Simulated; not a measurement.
**C₃H₆BCl₂N: trial inputs and their diagnosis**

3 inputs were typed for C₃H₆BCl₂N. Each is run as it stands; the log then has to tell whether the result can be used.

The runs use an electronic-structure code, Gaussian basis; the settings change from run to run.

**1. The geometry**

The geometry comes from an earlier relaxation with PBE0-D4 in a triple-zeta def2 set; it is a stationary point, not always the lowest conformer.

13 atoms, charge 0, spin multiplicity 1.

Atoms are counted from 1 here; the program's logs count them from 0.

Bond lengths: C1–C2 1.440 Å, C1–H8 1.091 Å, C1–H9 1.091 Å, C1–H10 1.091 Å, C2–N3 1.139 Å, N3–B4 1.585 Å, B4–C5 1.587 Å, B4–Cl6 1.848 Å, B4–Cl7 1.848 Å, C5–H11 1.094 Å, C5–H12 1.094 Å, C5–H13 1.092 Å. Angles: C2–C1–H8 109.4°, C2–C1–H9 109.4°, C2–C1–H10 109.8°, H8–C1–H9 109.4°, H8–C1–H10 109.4°, H9–C1–H10 109.4°, C1–C2–N3 179.2°, C2–N3–B4 178.8°, N3–B4–C5 108.7°, N3–B4–Cl6 103.5°, N3–B4–Cl7 103.5°, C5–B4–Cl6 113.8°, C5–B4–Cl7 113.8°, Cl6–B4–Cl7 112.4°, B4–C5–H11 112.0°, B4–C5–H12 112.0°, B4–C5–H13 108.7°, H11–C5–H12 108.8° and more.

**2. Input 1**

The input, in.yaml:

```yaml
crystal:
  periodic: [false, false, false]
  atoms:
    - {symbol: C, position_ang: [0.193710, 0.064939, 2.753008]}
    - {symbol: C, position_ang: [0.214736, 0.169200, 1.317314]}
    - {symbol: N, position_ang: [0.241946, 0.263645, 0.182140]}
    - {symbol: B, position_ang: [0.301338, 0.419330, -1.394323]}
    - {symbol: C, position_ang: [-0.665619, -0.654927, -2.049547]}
    - {symbol: Cl, position_ang: [-0.227348, 2.167287, -1.674574]}
    - {symbol: Cl, position_ang: [2.086951, 0.152158, -1.786307]}
    - {symbol: H, position_ang: [-0.103601, 1.023620, 3.181687]}
    - {symbol: H, position_ang: [1.190126, -0.198527, 3.112117]}
    - {symbol: H, position_ang: [-0.517119, -0.704793, 3.057437]}
    - {symbol: H, position_ang: [-0.364688, -1.677901, -1.806575]}
    - {symbol: H, position_ang: [-1.705148, -0.510926, -1.741792]}
    - {symbol: H, position_ang: [-0.624685, -0.547605, -3.135787]}
basis:
  gaussian: {orbitals: def2-SVPD}
magnetization: {spin_polarized: true, initial_magnetization: 0}
hamiltonian: {xc: {name: HF}}
correlation: {active_space: {window: {electrons: 6, orbitals: 2}}}
accuracy: high
scf: {lower_state_search: off}
```

Launch:

```sh
dft run in.yaml --threads 4 --pin off --events-out ev --progress --plain --max-ram 11315MiB
```

What it wrote:

```text
Error: invalid value for `correlation.active_space`: it starts from restricted Hartree–Fock orbitals; set hamiltonian.xc: hf without magnetization.spin_polarized
```

Run time: 0.05 s. Hardware: 4 threads of Arm Neoverse V2, shared host.

What is wrong: The program refused the input before any cycle. The line that matters: «invalid value for `correlation.active_space`: it starts from restricted Hartree–Fock orbitals; set hamiltonian.xc: hf without magnetization.spin_polarized» The window of orbitals is impossible for that count of electrons, or the reference is of the wrong kind. The message names the reference: this method wants a restricted one, so the spin-polarised setting has to go as well. 

**3. Input 2**

The input, in.yaml:

```yaml
crystal:
  periodic: [false, false, false]
  atoms:
    - {symbol: C, position_ang: [0.193710, 0.064939, 2.753008]}
    - {symbol: C, position_ang: [0.214736, 0.169200, 1.317314]}
    - {symbol: N, position_ang: [0.241946, 0.263645, 0.182140]}
    - {symbol: B, position_ang: [0.301338, 0.419330, -1.394323]}
    - {symbol: C, position_ang: [-0.665619, -0.654927, -2.049547]}
    - {symbol: Cl, position_ang: [-0.227348, 2.167287, -1.674574]}
    - {symbol: Cl, position_ang: [2.086951, 0.152158, -1.786307]}
    - {symbol: H, position_ang: [-0.103601, 1.023620, 3.181687]}
    - {symbol: H, position_ang: [1.190126, -0.198527, 3.112117]}
    - {symbol: H, position_ang: [-0.517119, -0.704793, 3.057437]}
    - {symbol: H, position_ang: [-0.364688, -1.677901, -1.806575]}
    - {symbol: H, position_ang: [-1.705148, -0.510926, -1.741792]}
    - {symbol: H, position_ang: [-0.624685, -0.547605, -3.135787]}
basis:
  gaussian: {orbitals: aug-cc-pVDZ}
hamiltonian: {xc: {name: HF}}
correlation: {method: mp2, frozen_orbitals: {C: 9}}
```

Same command.

What it wrote:

```text
Functional definition: HF
  name "HF"
  cite "Fock, Z. Phys. 61, 126 (1930) doi:10.1007/BF01340294"
  parent pbe
  exchange = exact_x
  correlation = 0
Error: "frozen_orbitals" has no count for N
```

Run time: 0.05 s. Hardware: 4 threads of Arm Neoverse V2, shared host.

Diagnosis: The program refused the input. Frozen orbitals are typed for one element alone, and the program wants a count for each. Cure: leave frozen_orbitals out, or give every element a count that its core really has.

**4. Input 3**

The input, in.yaml:

```yaml
crystal:
  periodic: [false, false, false]
  atoms:
    - {symbol: C, position_ang: [0.366060, 0.122717, 5.202433]}
    - {symbol: C, position_ang: [0.405793, 0.319741, 2.489364]}
    - {symbol: N, position_ang: [0.457211, 0.498218, 0.344196]}
    - {symbol: B, position_ang: [0.569446, 0.792419, -2.634889]}
    - {symbol: C, position_ang: [-1.257838, -1.237633, -3.873084]}
    - {symbol: Cl, position_ang: [-0.429626, 4.095580, -3.164487]}
    - {symbol: Cl, position_ang: [3.943767, 0.287537, -3.375632]}
    - {symbol: H, position_ang: [-0.195777, 1.934361, 6.012519]}
    - {symbol: H, position_ang: [2.249014, -0.375163, 5.881051]}
    - {symbol: H, position_ang: [-0.977213, -1.331866, 5.777722]}
    - {symbol: H, position_ang: [-0.689162, -3.170775, -3.413933]}
    - {symbol: H, position_ang: [-3.222264, -0.965511, -3.291512]}
    - {symbol: H, position_ang: [-1.180484, -1.034824, -5.925781]}
basis:
  gaussian: {orbitals: def2-mTZVPP}
hamiltonian: {xc: {name: B3LYP5}}
accuracy: high
output: {forces: true}
```

Same command.

What it wrote (excerpt; [...] marks lines left out):

```text
Functional definition: B3LYP5
  name "B3LYP5"
  cite "Stephens, Devlin, Chabalowski & Frisch, J. Phys. Chem. 98, 11623 (1994) doi:10.1021/j100096a001"
  cite "Becke, Phys. Rev. A 38, 3098 (1988) doi:10.1103/PhysRevA.38.3098"
  cite "Lee, Yang & Parr, Phys. Rev. B 37, 785 (1988) doi:10.1103/PhysRevB.37.785"
  cite "Vosko, Wilk & Nusair, Can. J. Phys. 58, 1200 (1980) doi:10.1139/p80-159"
[...]
3483 factors; integrals over basis functions are off by at most 2.3e-7 eV
[...]
mean field -30369.20221323 eV, -1116.0475963515 hartree, gradient 3.1e-8 eV, S^2 0.000000; 10 other end points of the search recorded, 0 dependent functions left out
[...]
reference -30369.20228922 eV, -1116.0475991443 hartree; 35, 35 occupied and 149, 149 virtual orbitals, 3483 factors
Total energy: -30369.20228922 eV, -1116.0475991443 hartree
[...]
Atom 3 at     0.569446     0.792419    -2.634889 Å, force    -0.012682     0.002986    -0.320447 eV/Å
Atom 4 at    -1.257838    -1.237633    -3.873084 Å, force    -1.548888    -1.710568    -1.235831 eV/Å
Atom 5 at    -0.429626     4.095580    -3.164487 Å, force     0.224093    -0.789082     0.147292 eV/Å
Atom 6 at     3.943767     0.287537    -3.375632 Å, force    -0.802909     0.105193     0.196828 eV/Å
Atom 7 at    -0.195777     1.934361     6.012519 Å, force     0.811246    -2.647733    -1.242954 eV/Å
Atom 8 at     2.249014    -0.375163     5.881051 Å, force    -2.753169     0.720566    -1.056196 eV/Å
Atom 9 at    -0.977213    -1.331866     5.777722 Å, force     1.948384     2.119290    -1.010017 eV/Å
Atom 10 at    -0.689162    -3.170775    -3.413933 Å, force    -0.776955     2.866110    -0.619670 eV/Å
Atom 11 at    -3.222264    -0.965511    -3.291512 Å, force     2.906847    -0.340916    -0.797710 eV/Å
Atom 12 at    -1.180484    -1.034824    -5.925781 Å, force    -0.051657    -0.227133     3.022594 eV/Å
Dipole moment:    -1.043646    -1.291824     1.671308 e Å
```

It took 68 s on 4 threads of Arm Neoverse V2, shared host; peak memory 0.89 GiB.

What is wrong: It ended without an error, which proves nothing about the input. The coordinates are in bohr but typed as ångström. The shortest distance is 2.06 Å (C1–H10), against 1.09 Å in the relaxed molecule. Its energy is no property of the relaxed molecule. To mend it, take the coordinates from the file in ångström.

**5. Summary**

```tsv
input	level	ended	cause	time
1	HF/def2-SVPD	refused	the window of orbitals is impossible for that count of electrons, or the reference is of the wrong kind	0.05 s
2	MP2/aug-cc-pVDZ	refused	frozen orbitals are typed for one element alone, and the program wants a count for each	0.05 s
3	B3LYP5/def2-mTZVPP	converged	the coordinates are in bohr but typed as ångström	68 s
```

In words: 2 refused, 1 converged. A refusal costs next to no computing time. The dangerous case is the input that converges on a wrong geometry, charge, spin, basis or grid: often only a look at the input shows it.
